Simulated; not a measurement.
# ZrC: stress in a strained cell

Aim: deform ZrC (xy engineering shear strain of -1 %) and compute stress, forces and field gradients with LAPW, PAW and all-electron datasets made for the crystal.

Computed with an electronic-structure code (DFT PBE, scalar-relativistic, unless a step's input says otherwise).

### 1 The structure to begin with

The structure is cubic, space group Fm-3m (No. 225). The conventional cell has a = 4.700 Å, b = 4.700 Å, c = 4.700 Å, α = 90.00°, β = 90.00°, γ = 90.00°. Zr (site symmetry m-3m) has 6 C at 2.35 Å as nearest neighbours. Around C (site symmetry m-3m) lie 6 Zr at 2.35 Å.

Coordinates:

```xyz
2
Lattice="0.0000 2.3502 2.3502 2.3502 0.0000 2.3502 2.3502 2.3502 0.0000" Properties=species:S:1:pos:R:3 pbc="T T T"
Zr    2.3502    2.3502    2.3502
C     0.0000    0.0000    0.0000
```

Atoms are numbered in the order of the input: Zr1, C2.

### 2 After the deformation

Space group Fm-3m before, Immm after.

### 3 Full-potential LAPW

input.yaml reads:

```yaml
crystal:
  lattice:
    - [-0.01175105, 2.35021, 2.35021]
    - [2.35021, -0.01175105, 2.35021]
    - [2.33845895, 2.33845895, 0.0]
  atoms:
    - { symbol: Zr, position: [0.5, 0.5, 0.5] }
    - { symbol: C, position: [0.0, 0.0, 0.0] }
kpoints:
  mp_grid: { grid: [15, 15, 15] }
scf:
  occupations: { method: fermi_dirac, width: 0.05 }
hamiltonian:
  xc: pbe
  pseudopotentials: { kind: all_electron, lapw: { basis_error: 0.00025 } }
output:
  forces: true
  stress: true
  eigenvalues: true
```

What it wrote (excerpt; [...] marks lines left out):

```text
LAPW: plane waves up to 8.854 Å⁻¹, error target 2.5e-4 eV per atom; small_component_spin mean_spin; C in spheres of 1.053 Å, 6 of its electrons in bands, Dirac shells []; Zr in spheres of 1.298 Å, 30 of its electrons in bands, Dirac shells []
[...]
Pseudopotentials: kind: all_electron
Pseudopotential: Zr, LAPW, valence charge 30, Koelling and Harmon's equation, gaussian nucleus
Pseudopotential: C, LAPW, valence charge 6, Koelling and Harmon's equation, gaussian nucleus
Functional definition: PBE
[...]
Crystal: 2 atoms, lattice volume = 25.962 Å³
Basis set: ecut = 298.70577937414055 eV, 315 PW (Γ), exchange–correlation at level 2
Bands: 22, of which v1, the nominal top of the filled ones, is band 18 counted from 1 (17 counted from 0)
Symmetry: 8 space group operations
Space group: Immm (ITA 71), of the structure as read, at distance tolerance 3.0e-5 Å
k-points: 512 of 3375
[...]
SCF iter   1: F=—  HF=-98967.563582 eV  |F-HF|=—  |Δ(HF+E_count)|=         —  Δρ=1.22e-1  dr2=5.53e0  ethr=1.54e-2  ⟨swp⟩=2.0  Hψ=73925  notcnv=0
[...]
the basis was enlarged: its passes take 366.3 KiB over the memory plan, 1 of 1 planned eigensolver slots
[...]
SCF iter  10: F=-98965.693142 eV  HF=-98965.693142 eV  |F-HF|=1.16e-10  |Δ(HF+E_count)|=   4.41e-8  Δρ=3.32e-6  dr2=2.80e-9  ethr=5.21e-10  ⟨swp⟩=2.0  Hψ=34869  notcnv=0
[...]
SCF converged after 10 iterations
Free energy (F): -98965.693142 eV
[...]
E sigma→0 (E₀):  -98965.691865 eV
Entropy (-TS):   -0.002554 eV (-1.277 meV/atom)
Fermi energy:    16.509252 eV
[...]
--- Forces (eV/Å), atoms counted from 1 ---
  atom   1  Zr     0.00000000     0.00000000     0.00000000
  atom   2  C     -0.00000000     0.00000000    -0.00000000
[...]
--- Stress (GPa, compression-positive) ---
        1.245288       1.543854      -0.000000
        1.543854       1.245288       0.000000
       -0.000000       0.000000       1.233744
  P = ⅓ Tr σ = 1.2414 GPa (12.414 kbar)
--- Band table (eV; the first three rows and the last of 512) ---
  k-point 0: bands = ["-381.4124", "-294.2937", "-294.2935", "-294.2933", "-248.0782", "-151.4597", "-151.4595", "-151.4593", "-151.4471", "-151.4471", "-31.5795", "-9.2983", "-9.2931", "-9.2875", "5.2096", "17.4217", "17.4517", "17.4836", "17.5490", "17.6097", "17.6761", "19.3304"]
[...]
```

Run time: 80 s. Hardware: 1 thread, shared host.

Result: pressure 1.24 GPa; no gap.

### 4 PAW with frozen cores

Edit input.yaml of step 3 so:

```diff
@@ -14,3 +14,3 @@
   xc: pbe
-  pseudopotentials: { kind: all_electron, lapw: { basis_error: 0.00025 } }
+  pseudopotentials: { kind: paw }
 output:
@@ -19 +19,2 @@
   eigenvalues: true
+  efg: { contact_densities: true }
```

What it wrote (excerpt; [...] marks lines left out):

```text
Zr: output.efg is read without spin–orbit coupling, which moves field gradients at and beside such atoms by some per cent and up to a factor of two; PAW files take it under magnetization.noncollinear and magnetization.spin_orbit
[...]
Pseudopotentials: kind: paw
Pseudopotential: Zr, paw, valence charge 12, recommended cutoff 420 eV (normal)
Pseudopotential: C, paw, valence charge 4, recommended cutoff 420 eV (normal)
Functional definition: PBE
[...]
Crystal: 2 atoms, lattice volume = 25.962 Å³
Basis set: ecut = 420 eV, 531 PW (Γ), exchange–correlation on 48×48×48 points (8 copies of the dense FFT grid, shifted against one another)
Bands: 12, of which v1, the nominal top of the filled ones, is band 8 counted from 1 (7 counted from 0)
Symmetry: 8 space group operations
Space group: Immm (ITA 71), of the structure as read, at distance tolerance 3.0e-5 Å
k-points: 512 of 3375
[...]
Fermi energy:    14.857067 eV
[...]
--- Forces (eV/Å), atoms counted from 1 ---
  atom   1  Zr     0.00000000     0.00000000     0.00000000
  atom   2  C     -0.00000000    -0.00000000     0.00000000
[...]
--- Stress (GPa, compression-positive) ---
        1.182581       1.544568      -0.000000
        1.544568       1.182581       0.000000
        0.000000       0.000000       1.171061
  P = ⅓ Tr σ = 1.1787 GPa (11.787 kbar)
--- PAW observables at the nuclei: V_zz in 10²¹ V/m², potentials from the cell's mean, atoms counted from 1 ---
  atom   1  Zr V_zz =    +0.072223   η = 0.9450   by run symmetry: allowed
            electrostatic potential = -5929.902478 V   contact ρ = 490519.883200 e/Å³
  atom   2  C  V_zz =    +0.017365   η = 0.9796   by run symmetry: allowed
            electrostatic potential = -423.616149 V   contact ρ = 869.778544 e/Å³
--- Band table (eV; the first three rows and the last of 512) ---
  k-point 0: bands = ["-33.2324", "-10.9505", "-10.9453", "-10.9397", "3.5567", "15.7691", "15.7991", "15.8309", "15.8972", "15.9579", "16.0243", "17.6790"]
[...]
```

It took 7.5 s on 1 thread, shared host.

In short: pressure 1.18 GPa; no gap; Vzz Zr1 0.07 (η = 0.95), C2 0.02 (η = 0.98) (10²¹ V/m²).

### 5 Datasets made for this crystal

Edit input.yaml of step 4 so:

```diff
@@ -14,3 +14,3 @@
   xc: pbe
-  pseudopotentials: { kind: paw }
+  pseudopotentials: { kind: all_electron, datasets: crystal }
 output:
```

What it wrote (excerpt; [...] marks lines left out):

```text
[...]
Zr: output.efg is read without spin–orbit coupling, which moves field gradients at and beside such atoms by some per cent and up to a factor of two; PAW files take it under magnetization.noncollinear and magnetization.spin_orbit
[...]
Pseudopotentials: kind: all_electron
Pseudopotential: Zr, paw, valence charge 12, recommended cutoff 280 eV (normal), Koelling and Harmon's equation, gaussian nucleus
Pseudopotential: C, paw, valence charge 4, recommended cutoff 280 eV (normal), Koelling and Harmon's equation, gaussian nucleus
Functional definition: PBE
[...]
Crystal: 2 atoms, lattice volume = 25.962 Å³
Basis set: ecut = 280 eV, 283 PW (Γ), exchange–correlation on 40×40×40 points (8 copies of the dense FFT grid, shifted against one another)
Bands: 12, of which v1, the nominal top of the filled ones, is band 8 counted from 1 (7 counted from 0)
Symmetry: 8 space group operations
[...]
--- Forces (eV/Å), atoms counted from 1 ---
  atom   1  Zr     0.00000000     0.00000000     0.00000000
  atom   2  C     -0.00000000    -0.00000000     0.00000000
[...]
--- Stress (GPa, compression-positive) ---
        1.246499       1.543856       0.000000
        1.543856       1.246499       0.000000
        0.000000       0.000000       1.234928
  P = ⅓ Tr σ = 1.2426 GPa (12.426 kbar)
--- PAW observables at the nuclei: V_zz in 10²¹ V/m², potentials from the cell's mean, atoms counted from 1 ---
  atom   1  Zr V_zz =    +0.073794   η = 0.9439   by run symmetry: allowed
            electrostatic potential = -5929.861802 V   contact ρ = 490586.724551 e/Å³
  atom   2  C  V_zz =    +0.018322   η = 0.9738   by run symmetry: allowed
            electrostatic potential = -423.653860 V   contact ρ = 869.926470 e/Å³
--- Band table (eV; the first three rows and the last of 512) ---
  k-point 0: bands = ["-31.5795", "-9.2983", "-9.2931", "-9.2875", "5.2096", "17.4217", "17.4517", "17.4836", "17.5489", "17.6097"]
[...]
```

Run time: 26 s. Hardware: 1 thread, shared host.

This run gives: pressure 1.24 GPa; no gap; Vzz Zr1 0.07 (η = 0.94), C2 0.02 (η = 0.97) (10²¹ V/m²).

### 6 Stress and forces compared

Stress (GPa, compression positive):

```
          method    xx    yy    zz    yz    xz    xy
            LAPW  1.25  1.25  1.23  0.00  0.00  1.54
             PAW  1.18  1.18  1.17  0.00  0.00  1.54
crystal datasets  1.25  1.25  1.23  0.00  0.00  1.54
```

```
          method  pressure (GPa)  Vzz Zr1 (10²¹ V/m²)  Vzz C2 (10²¹ V/m²)  SCF cycles, all passes   time
            LAPW            1.24                    –                   –                      10   80 s
             PAW            1.18                 0.07                0.02                       6  7.5 s
crystal datasets            1.24                 0.07                0.02                       8   26 s
```

### 7 Summary of results

| quantity | value |
| --- | --- |
| pressure | LAPW 1.24, PAW 1.18, crystal datasets 1.24 GPa |
| largest shear or deviatoric stress (LAPW) | 1.54 GPa |

**Reading.** The largest part of the stress beyond the pressure is 1.54 GPa in size, in the xy component; the atoms are carried along and not relaxed. No run of the undeformed cell stands beside it, so the pressure holds what the given cell had before the change. PAW: stress within 0.06 GPa of LAPW. Crystal datasets: stress within 0.01 GPa of LAPW.
